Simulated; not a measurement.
# Cl2 with GeH4: superposition error and deformation

Aim: split the binding of a pair into the counterpoise interaction, the basis-set superposition error and the cost of deforming the fragments.

Program: an electronic-structure code, Gaussian basis. Level of theory: PBE0-D4 structures, single points in def2-TZVPPD. These are calculated values, not measurements.

Levels: PBE-D4, revPBE-D4, BLYP-D4, r2SCAN-D4, B97M-V, PBE0-D4, B3LYP-D4, HSE06-D4, wB97X-V, wB97M-V, B2PLYP, Hartree-Fock, MP2, CCSD, CCSD(T).

Cores are frozen in the correlated methods. Filled d shells of the heavier atoms are correlated. B3LYP uses VWN-RPA correlation. B2PLYP carries no dispersion term here.

129 further runs of the same task are left out: 129 set aside as unsound or not needed. Runs told in other sessions of the task aren't counted.

## Step 1: The starting structure

The relaxed pair: 7 atoms, charge 0, spin multiplicity 1.

Atoms are counted from 1 here; the program's logs count them from 0.

Bond lengths: Cl1–Cl2 1.987 Å, Ge3–H4 1.534 Å, Ge3–H5 1.540 Å, Ge3–H6 1.533 Å, Ge3–H7 1.533 Å. Angles: H4–Ge3–H5 108.6°, H4–Ge3–H6 109.9°, H4–Ge3–H7 109.9°, H5–Ge3–H6 109.2°, H5–Ge3–H7 109.2°, H6–Ge3–H7 110.0°.

Geometry (Å):

```xyz
7
charge 0, multiplicity 1
Cl   -0.0648   -0.2119   -2.3321
Cl    0.1896    0.3771   -4.2125
Ge   -0.0221   -0.0258    1.3134
H    -0.2788   -0.6755    2.6790
H    -0.4173   -1.0258    0.2112
H     1.4645    0.3197    1.1705
H    -0.8712    1.2424    1.1705
```

Atoms 1 to 2 are fragment A (Cl2), the rest fragment B (GeH4). From earlier runs, pair energy (eV) and counterpoise interaction (meV):

```
      method       E(pair)  interaction
      PBE-D4  -81609.33097          -73
   revPBE-D4  -81619.68866          -45
     BLYP-D4  -81629.68952          -54
   r2SCAN-D4  -81626.20283          -58
      B97M-V  -81611.20145          -60
     PBE0-D4  -81612.80280          -54
    B3LYP-D4  -81630.71106          -50
    HSE06-D4  -81612.37600          -56
     wB97X-V  -81619.26896          -38
     wB97M-V  -81623.33286          -41
      B2PLYP  -81610.97863          -14
Hartree-Fock  -81543.33188           57
         MP2  -81561.49916          -43
     CCSD(T)  -81563.66650          -29
```

First each fragment is run alone in its own basis, frozen in the shape it has in the pair (a, b).

## Step 2: PBE-D4/def2-TZVPPD

Input file a/in.yaml:

```yaml
crystal:
  periodic: [false, false, false]
  atoms:
    - {symbol: Cl, position_ang: [-0.064768, -0.211944, -2.332112]}
    - {symbol: Cl, position_ang: [0.189588, 0.377100, -4.212487]}
basis:
  gaussian: {orbitals: "def2-TZVPPD.json"}
hamiltonian: {xc: pbe, dispersion: d4}
```

Input file b/in.yaml:

```yaml
crystal:
  periodic: [false, false, false]
  atoms:
    - {symbol: Ge, position_ang: [-0.022099, -0.025812, 1.313360]}
    - {symbol: H, position_ang: [-0.278807, -0.675528, 2.678963]}
    - {symbol: H, position_ang: [-0.417308, -1.025811, 0.211246]}
    - {symbol: H, position_ang: [1.464492, 0.319686, 1.170533]}
    - {symbol: H, position_ang: [-0.871198, 1.242409, 1.170496]}
basis:
  gaussian: {orbitals: "def2-TZVPPD.json"}
hamiltonian: {xc: pbe, dispersion: d4}
```

The basis file named in the input lies beside it (Basis Set Exchange, JSON).

One command serves all of them, each in its own folder.

Run with:

```console
$ dft run in.yaml --threads 4 --pin off --events-out ev --progress --plain --max-ram 9574MiB
```

Output in a:

```text
Functional definition: PBE
  name "PBE"
  cite "Perdew, Burke & Ernzerhof, Phys. Rev. Lett. 77, 3865 (1996) doi:10.1103/PhysRevLett.77.3865"
  parent pbe
  parameter kappa = 0.804
  parameter beta = 0.06672455060314922
  exchange = pbe_x(kappa = kappa, mu = beta*pi^2/3)
  correlation = pbe_c(beta = beta)
648 factors; their error is unknown
mean field evaluation 1: about -25034.9769 eV, gradient 8.5e0 eV
mean field evaluation 2: about -25035.0658 eV, gradient 5.6e0 eV
mean field evaluation 4: about -25035.1196 eV, gradient 4.4e-1 eV
mean field evaluation 8: about -25035.1085 eV, gradient 6.5e-4 eV
mean field -25035.10849140 eV, -920.0232676528 hartree, gradient 4.2e-5 eV, S^2 0.000000; 0 other end points of the search recorded, 0 dependent functions left out
reference -25035.10854681 eV, -920.0232696891 hartree; 17, 17 occupied and 85, 85 virtual orbitals, 648 factors
Total energy: -25035.13883796 eV, -920.0243828683 hartree
```

Output in b, cut to the lines that bear on the results:

```text
[... 4 set-up lines as earlier in the session ...]
[...]
609 factors; their error is unknown
[...]
mean field -56574.06775110 eV, -2079.0586425725 hartree, gradient 6.5e-5 eV, S^2 0.000000; 0 other end points of the search recorded, 0 dependent functions left out
reference -56574.06778223 eV, -2079.0586437165 hartree; 18, 18 occupied and 104, 104 virtual orbitals, 609 factors
Total energy: -56574.11076652 eV, -2079.0602233601 hartree
```

Wall times: 0.2 s (a), 0.25 s (b) on 4 threads of Intel Xeon 6975P-C, shared host.

## Step 3: r2SCAN-D4/def2-TZVPPD

The same edit goes into each in.yaml of step 2 (a, b):

```diff
-hamiltonian: {xc: pbe, dispersion: d4}
+hamiltonian: {xc: r2scan, dispersion: d4}
```

The same command starts each run, in its folder.

Run with:

```console
$ dft run in.yaml --threads 4 --pin off --events-out ev --progress --plain --max-ram 9574MiB
```

Output in a, cut to the lines that bear on the results:

```text
Functional definition: r2SCAN
  name "r2SCAN"
  cite "Furness, Kaplan, Ning, Perdew & Sun, J. Phys. Chem. Lett. 11, 8208 (2020) doi:10.1021/acs.jpclett.0c02405"
  cite "Furness, Kaplan, Ning, Perdew & Sun, J. Phys. Chem. Lett. 11, 9248 (2020) doi:10.1021/acs.jpclett.0c03077"
  parent r2scan
[...]
648 factors; their error is unknown
[...]
mean field -25043.44762538 eV, -920.3297251742 hartree, gradient 8.9e-6 eV, S^2 0.000000; 0 other end points of the search recorded, 0 dependent functions left out
reference -25043.44764347 eV, -920.3297258391 hartree; 17, 17 occupied and 85, 85 virtual orbitals, 648 factors
Total energy: -25043.45367833 eV, -920.3299476160 hartree
```

Log of b, cut to the lines that bear on the results:

```text
[... 5 set-up lines as earlier in the session ...]
[...]
609 factors; their error is unknown
[...]
mean field -56582.67284844 eV, -2079.3748740669 hartree, gradient 3.9e-5 eV, S^2 0.000000; 0 other end points of the search recorded, 0 dependent functions left out
reference -56582.67285731 eV, -2079.3748743930 hartree; 18, 18 occupied and 104, 104 virtual orbitals, 609 factors
Total energy: -56582.68243656 eV, -2079.3752264239 hartree
```

Times: 0.45 s (a), 0.5 s (b) on 4 threads of Intel Xeon 6975P-C, shared host.

## Step 4: PBE0-D4/def2-TZVPPD

The same edit goes into each in.yaml of step 3 (a, b):

```diff
-hamiltonian: {xc: r2scan, dispersion: d4}
+hamiltonian: {xc: pbe0, dispersion: d4}
+output: {orbitals: {seedname: orbitals}}
```

The same command starts each run, in its folder.

Run with:

```console
$ dft run in.yaml --threads 4 --pin off --events-out ev --progress --plain --max-ram 9574MiB
```

Log of a, cut to the lines that bear on the results:

```text
Functional definition: PBE0
  name "PBE0"
  cite "Adamo & Barone, J. Chem. Phys. 110, 6158 (1999) doi:10.1063/1.478522"
[... 2 set-up lines as earlier in the session ...]
[...]
668 factors; their error is unknown
[...]
mean field -25036.95575215 eV, -920.0911532333 hartree, gradient 6.4e-5 eV, S^2 0.000000; 0 other end points of the search recorded, 0 dependent functions left out
reference -25036.95579121 eV, -920.0911546688 hartree; 17, 17 occupied and 85, 85 virtual orbitals, 668 factors
Total energy: -25036.98078164 eV, -920.0920730500 hartree
```

Log of b, cut to the lines that bear on the results:

```text
[... 5 set-up lines as earlier in the session ...]
[...]
662 factors; their error is unknown
[...]
mean field -56575.72477856 eV, -2079.1195372085 hartree, gradient 4.3e-5 eV, S^2 0.000000; 0 other end points of the search recorded, 0 dependent functions left out
reference -56575.72480286 eV, -2079.1195381013 hartree; 18, 18 occupied and 104, 104 virtual orbitals, 662 factors
Total energy: -56575.76005827 eV, -2079.1208337139 hartree
```

Wall times: 0.3 s (a), 0.35 s (b) on 4 threads of Intel Xeon 6975P-C, shared host.

## Step 5: B3LYP-D4/def2-TZVPPD

Each input of step 4 (a, b) changes in the same lines:

```diff
-hamiltonian: {xc: pbe0, dispersion: d4}
-output: {orbitals: {seedname: orbitals}}
+hamiltonian: {xc: {name: B3LYP}, dispersion: d4}
```

Each run has its own folder and the same command.

Run with:

```console
$ dft run in.yaml --threads 4 --pin off --events-out ev --progress --plain --max-ram 9574MiB
```

a printed, cut to the lines that bear on the results:

```text
Functional definition: B3LYP
  name "B3LYP"
  cite "Stephens, Devlin, Chabalowski & Frisch, J. Phys. Chem. 98, 11623 (1994) doi:10.1021/j100096a001"
  cite "Becke, Phys. Rev. A 38, 3098 (1988) doi:10.1103/PhysRevA.38.3098"
  cite "Lee, Yang & Parr, Phys. Rev. B 37, 785 (1988) doi:10.1103/PhysRevB.37.785"
  cite "Vosko, Wilk & Nusair, Can. J. Phys. 58, 1200 (1980) doi:10.1139/p80-159"
[...]
668 factors; their error is unknown
[...]
mean field -25046.00692137 eV, -920.4237775673 hartree, gradient 8.9e-5 eV, S^2 0.000000; 0 other end points of the search recorded, 0 dependent functions left out
reference -25046.00714974 eV, -920.4237859597 hartree; 17, 17 occupied and 85, 85 virtual orbitals, 668 factors
Total energy: -25046.05774796 eV, -920.4256454099 hartree
```

Output in b, cut to the lines that bear on the results:

```text
[... 6 set-up lines as earlier in the session ...]
[...]
650 factors; their error is unknown
[...]
mean field -56584.52541263 eV, -2079.4429545453 hartree, gradient 1.1e-5 eV, S^2 0.000000; 0 other end points of the search recorded, 0 dependent functions left out
reference -56584.52562030 eV, -2079.4429621770 hartree; 18, 18 occupied and 104, 104 virtual orbitals, 650 factors
Total energy: -56584.59559421 eV, -2079.4455336709 hartree
```

Times: 0.3 s (a), 0.35 s (b) on 4 threads of Intel Xeon 6975P-C, shared host.

## Step 6: wB97X-V/def2-TZVPPD

The same edit goes into each in.yaml of step 5 (a, b):

```diff
-hamiltonian: {xc: {name: B3LYP}, dispersion: d4}
+hamiltonian: {xc: {name: wB97X-V}}
```

One command serves all of them, each in its own folder.

Run with:

```console
$ dft run in.yaml --threads 4 --pin off --events-out ev --progress --plain --max-ram 9574MiB
```

a printed, cut to the lines that bear on the results:

```text
Functional definition: wB97X-V
  name "wB97X-V"
  cite "Mardirossian & Head-Gordon, Phys. Chem. Chem. Phys. 16, 9904 (2014) doi:10.1039/C3CP54374A"
  cite "Becke, J. Chem. Phys. 107, 8554 (1997) doi:10.1063/1.475007"
  cite "Vydrov & Van Voorhis, J. Chem. Phys. 133, 244103 (2010) doi:10.1063/1.3521275"
[...]
      + integral(e_c_pw_opposite_spin*poly(b97_u_opposite, cos0, cos1)) + vv10(b, c)
654 factors; their error is unknown
114 factors; integrals over basis functions are off by at most 7.8e-5 eV
[...]
mean field -25041.37317743 eV, -920.2534906184 hartree, gradient 2.2e-5 eV, S^2 0.000000; 0 other end points of the search recorded, 0 dependent functions left out
reference -25041.37317489 eV, -920.2534905250 hartree; 17, 17 occupied and 85, 85 virtual orbitals, 654 factors
Total energy: -25041.37317489 eV, -920.2534905250 hartree
```

Log of b, cut to the lines that bear on the results:

```text
[... 5 set-up lines as earlier in the session ...]
[...]
      + integral(e_c_pw_opposite_spin*poly(b97_u_opposite, cos0, cos1)) + vv10(b, c)
650 factors; their error is unknown
180 factors; integrals over basis functions are off by at most 1.6e-5 eV
[...]
mean field -56577.84990021 eV, -2079.1976339886 hartree, gradient 3.0e-5 eV, S^2 0.000000; 0 other end points of the search recorded, 0 dependent functions left out
reference -56577.84989866 eV, -2079.1976339317 hartree; 18, 18 occupied and 104, 104 virtual orbitals, 650 factors
Total energy: -56577.84989866 eV, -2079.1976339317 hartree
```

Wall times: 0.6 s (a), 0.9 s (b) on 4 threads of Intel Xeon 6975P-C, shared host.

## Step 7: wB97M-V/def2-TZVPPD

Each input of step 6 (a, b) changes in the same lines:

```diff
-hamiltonian: {xc: {name: wB97X-V}}
+hamiltonian: {xc: {name: wB97M-V}}
```

The same command starts each run, in its folder.

Run with:

```console
$ dft run in.yaml --threads 4 --pin off --events-out ev --progress --plain --max-ram 9574MiB
```

a printed, cut to the lines that bear on the results:

```text
Functional definition: wB97M-V
  name "wB97M-V"
  cite "Mardirossian & Head-Gordon, J. Chem. Phys. 144, 214110 (2016) doi:10.1063/1.4952647"
[... 2 set-up lines as earlier in the session ...]
  # Of w^i u^j: cxij and so on, Table III.
[...]
  gx(w, u) = 1 - cx + cx01*u + cx10*w
[...]
      + integral(e_c_pw_mod_opposite_spin*gos(b97_w_opposite, b97_u_opposite)) + vv10(b, c)
654 factors; their error is unknown
114 factors; integrals over basis functions are off by at most 7.8e-5 eV
[...]
mean field -25043.96099243 eV, -920.3485910654 hartree, gradient 1.7e-5 eV, S^2 0.000000; 0 other end points of the search recorded, 0 dependent functions left out
reference -25043.96105889 eV, -920.3485935078 hartree; 17, 17 occupied and 85, 85 virtual orbitals, 654 factors
Total energy: -25043.96105889 eV, -920.3485935078 hartree
```

Output in b, cut to the lines that bear on the results:

```text
[... 5 set-up lines as earlier in the session ...]
  # Of w^i u^j: cxij and so on, Table III.
[...]
  gx(w, u) = 1 - cx + cx01*u + cx10*w
[...]
      + integral(e_c_pw_mod_opposite_spin*gos(b97_w_opposite, b97_u_opposite)) + vv10(b, c)
650 factors; their error is unknown
180 factors; integrals over basis functions are off by at most 1.6e-5 eV
[...]
mean field -56579.32378630 eV, -2079.2517983034 hartree, gradient 1.8e-5 eV, S^2 0.000000; 0 other end points of the search recorded, 0 dependent functions left out
reference -56579.32382463 eV, -2079.2517997119 hartree; 18, 18 occupied and 104, 104 virtual orbitals, 650 factors
Total energy: -56579.32382463 eV, -2079.2517997119 hartree
```

They took 0.75 s (a), 0.85 s (b) on 4 threads of Intel Xeon 6975P-C, shared host.

## Step 8: B2PLYP/def2-TZVPPD

The same edit goes into each in.yaml of step 7 (a, b):

```diff
-hamiltonian: {xc: {name: wB97M-V}}
+hamiltonian: {xc: {name: B2PLYP}}
```

One command serves all of them, each in its own folder.

Run with:

```console
$ dft run in.yaml --threads 4 --pin off --events-out ev --progress --plain --max-ram 9574MiB
```

Log of a, cut to the lines that bear on the results:

```text
Functional definition: B2PLYP
  name "B2PLYP"
  cite "Grimme, J. Chem. Phys. 124, 034108 (2006) doi:10.1063/1.2148954"
[... 2 set-up lines as earlier in the session ...]
[...]
597 factors; integrals over basis functions are off by at most 9.7e-4 eV
[...]
mean field -25034.68734557 eV, -920.0077908291 hartree, gradient 2.0e-6 eV, S^2 0.000000; 0 other end points of the search recorded, 0 dependent functions left out
10 core orbitals not correlated: weight in the atoms' cores, before any rotation towards them, 1.000 or more for the frozen orbitals, at most 0.000 for the correlated occupied ones
reference -25034.68748663 eV, -920.0077960129 hartree; 7, 7 occupied and 85, 85 virtual orbitals, 597 factors
second order -12.73020331 eV of doubles, -0.00000000 eV of singles
Total energy: -25038.12464152 eV, -920.1341091254 hartree
```

Log of b, cut to the lines that bear on the results:

```text
[... 5 set-up lines as earlier in the session ...]
[...]
694 factors; integrals over basis functions are off by at most 5.5e-4 eV
[...]
mean field -56570.31247286 eV, -2078.9206386426 hartree, gradient 1.7e-6 eV, S^2 0.000000; 0 other end points of the search recorded, 0 dependent functions left out
9 core orbitals not correlated: weight in the atoms' cores, before any rotation towards them, 1.000 or more for the frozen orbitals, at most 0.000 for the correlated occupied ones
reference -56570.31260678 eV, -2078.9206435642 hartree; 9, 9 occupied and 104, 104 virtual orbitals, 694 factors
second order -9.30328237 eV of doubles, -0.00000000 eV of singles
Total energy: -56572.82449302 eV, -2079.0129536809 hartree
```

Wall times: 0.45 s (a), 0.55 s (b) on 4 threads of Intel Xeon 6975P-C, shared host.

## Step 9: BLYP-D4/def2-TZVPPD

Each input of step 8 (a, b) changes in the same lines:

```diff
-hamiltonian: {xc: {name: B2PLYP}}
+hamiltonian: {xc: {name: BLYP}, dispersion: d4}
```

Each run has its own folder and the same command.

Run with:

```console
$ dft run in.yaml --threads 4 --pin off --events-out ev --progress --plain --max-ram 9574MiB
```

Log of a, cut to the lines that bear on the results:

```text
Functional definition: BLYP
  name "BLYP"
[... 2 set-up lines as earlier in the session ...]
[...]
648 factors; their error is unknown
[...]
mean field -25045.22089365 eV, -920.3948915811 hartree, gradient 6.1e-5 eV, S^2 0.000000; 0 other end points of the search recorded, 0 dependent functions left out
reference -25045.22119331 eV, -920.3949025936 hartree; 17, 17 occupied and 85, 85 virtual orbitals, 648 factors
Total energy: -25045.29003464 eV, -920.3974324656 hartree
```

b printed, cut to the lines that bear on the results:

```text
[... 4 set-up lines as earlier in the session ...]
[...]
609 factors; their error is unknown
[...]
mean field -56584.23813578 eV, -2079.4323973159 hartree, gradient 6.8e-5 eV, S^2 0.000000; 0 other end points of the search recorded, 0 dependent functions left out
reference -56584.23840456 eV, -2079.4324071932 hartree; 18, 18 occupied and 104, 104 virtual orbitals, 609 factors
Total energy: -56584.33720105 eV, -2079.4360378972 hartree
```

They took 0.25 s (a), 0.3 s (b) on 4 threads of Intel Xeon 6975P-C, shared host.

## Step 10: revPBE-D4/def2-TZVPPD

The same edit goes into each in.yaml of step 9 (a, b):

```diff
-hamiltonian: {xc: {name: BLYP}, dispersion: d4}
+hamiltonian: {xc: {name: revPBE}, dispersion: d4}
```

Each run has its own folder and the same command.

Run with:

```console
$ dft run in.yaml --threads 4 --pin off --events-out ev --progress --plain --max-ram 9574MiB
```

a printed, cut to the lines that bear on the results:

```text
Functional definition: revPBE
  name "revPBE"
  cite "Zhang & Yang, Phys. Rev. Lett. 80, 890 (1998) doi:10.1103/PhysRevLett.80.890"
[... 1 set-up line as earlier in the session ...]
[...]
648 factors; their error is unknown
[...]
mean field -25040.74515706 eV, -920.2304112952 hartree, gradient 4.1e-5 eV, S^2 0.000000; 0 other end points of the search recorded, 0 dependent functions left out
reference -25040.74522694 eV, -920.2304138632 hartree; 17, 17 occupied and 85, 85 virtual orbitals, 648 factors
Total energy: -25040.83514950 eV, -920.2337184565 hartree
```

Log of b, cut to the lines that bear on the results:

```text
[... 4 set-up lines as earlier in the session ...]
[...]
609 factors; their error is unknown
[...]
mean field -56578.65306117 eV, -2079.2271496096 hartree, gradient 7.3e-5 eV, S^2 0.000000; 0 other end points of the search recorded, 0 dependent functions left out
reference -56578.65309911 eV, -2079.2271510039 hartree; 18, 18 occupied and 104, 104 virtual orbitals, 609 factors
Total energy: -56578.80004600 eV, -2079.2325512024 hartree
```

Times: 0.25 s (a), 0.25 s (b) on 4 threads of Intel Xeon 6975P-C, shared host.

## Step 11: B97M-V/def2-TZVPPD

Each input of step 10 (a, b) changes in the same lines:

```diff
-hamiltonian: {xc: {name: revPBE}, dispersion: d4}
+hamiltonian: {xc: {name: B97M-V}}
```

The same command starts each run, in its folder.

Run with:

```console
$ dft run in.yaml --threads 4 --pin off --events-out ev --progress --plain --max-ram 9574MiB
```

Log of a, cut to the lines that bear on the results:

```text
Functional definition: B97M-V
  name "B97M-V"
  cite "Mardirossian & Head-Gordon, J. Chem. Phys. 142, 074111 (2015) doi:10.1063/1.4907719"
[... 2 set-up lines as earlier in the session ...]
  # Of w^i u^j: cxij and so on, Table III.
[...]
  gx(w, u) = cx00 + cx01*u + cx02*u^2 + (cx10 + cx11*u)*w
[...]
  gos(w, u) = cos00 + cos01*u + cos03*u^3 + cos10*w + cos32*w^3*u^2
[...]
      + integral(e_c_pw_mod_opposite_spin*gos(b97_w_opposite, b97_u_opposite)) + vv10(b, c)
648 factors; their error is unknown
[...]
mean field -25038.55718995 eV, -920.1500049870 hartree, gradient 1.6e-5 eV, S^2 0.000000; 0 other end points of the search recorded, 0 dependent functions left out
reference -25038.55726981 eV, -920.1500079218 hartree; 17, 17 occupied and 85, 85 virtual orbitals, 648 factors
Total energy: -25038.55726981 eV, -920.1500079218 hartree
```

b printed, cut to the lines that bear on the results:

```text
[... 5 set-up lines as earlier in the session ...]
  # Of w^i u^j: cxij and so on, Table III.
[...]
  gx(w, u) = cx00 + cx01*u + cx02*u^2 + (cx10 + cx11*u)*w
[...]
  gos(w, u) = cos00 + cos01*u + cos03*u^3 + cos10*w + cos32*w^3*u^2
[...]
      + integral(e_c_pw_mod_opposite_spin*gos(b97_w_opposite, b97_u_opposite)) + vv10(b, c)
609 factors; their error is unknown
[...]
mean field -56572.57341380 eV, -2079.0037266898 hartree, gradient 2.8e-5 eV, S^2 0.000000; 0 other end points of the search recorded, 0 dependent functions left out
reference -56572.57345897 eV, -2079.0037283495 hartree; 18, 18 occupied and 104, 104 virtual orbitals, 609 factors
Total energy: -56572.57345897 eV, -2079.0037283495 hartree
```

Times: 0.55 s (a), 0.85 s (b) on 4 threads of Intel Xeon 6975P-C, shared host.

## Step 12: HSE06-D4/def2-TZVPPD

The same edit goes into each in.yaml of step 11 (a, b):

```diff
-hamiltonian: {xc: {name: B97M-V}}
+hamiltonian: {xc: hse06, dispersion: d4}
```

One command serves all of them, each in its own folder.

Run with:

```console
$ dft run in.yaml --threads 4 --pin off --events-out ev --progress --plain --max-ram 9574MiB
```

Log of a, cut to the lines that bear on the results:

```text
Functional definition: HSE06
  name "HSE06"
  cite "Heyd, Scuseria & Ernzerhof, J. Chem. Phys. 118, 8207 (2003) doi:10.1063/1.1564060"
  cite "Krukau, Vydrov, Izmaylov & Scuseria, J. Chem. Phys. 125, 224106 (2006) doi:10.1063/1.2404663"
  cite "Heyd & Scuseria, J. Chem. Phys. 120, 7274 (2004) doi:10.1063/1.1668634"
  cite "Ernzerhof & Perdew, J. Chem. Phys. 109, 3313 (1998) doi:10.1063/1.476928"
[...]
668 factors; their error is unknown
41 factors; integrals over basis functions are off by at most 3.0e-4 eV
[...]
mean field -25036.54242247 eV, -920.0759636478 hartree, gradient 7.5e-5 eV, S^2 0.000000; 0 other end points of the search recorded, 0 dependent functions left out
reference -25036.54247405 eV, -920.0759655432 hartree; 17, 17 occupied and 85, 85 virtual orbitals, 668 factors
Total energy: -25036.56589048 eV, -920.0768260814 hartree
```

b printed, cut to the lines that bear on the results:

```text
[... 6 set-up lines as earlier in the session ...]
[...]
662 factors; their error is unknown
67 factors; integrals over basis functions are off by at most 1.8e-6 eV
[...]
mean field -56575.71397160 eV, -2079.1191400599 hartree, gradient 5.3e-5 eV, S^2 0.000000; 0 other end points of the search recorded, 0 dependent functions left out
reference -56575.71400397 eV, -2079.1191412494 hartree; 18, 18 occupied and 104, 104 virtual orbitals, 662 factors
Total energy: -56575.74650168 eV, -2079.1203355184 hartree
```

Wall times: 0.3 s (a), 0.4 s (b) on 4 threads of Intel Xeon 6975P-C, shared host.

(Continued in part 2 of 3.)
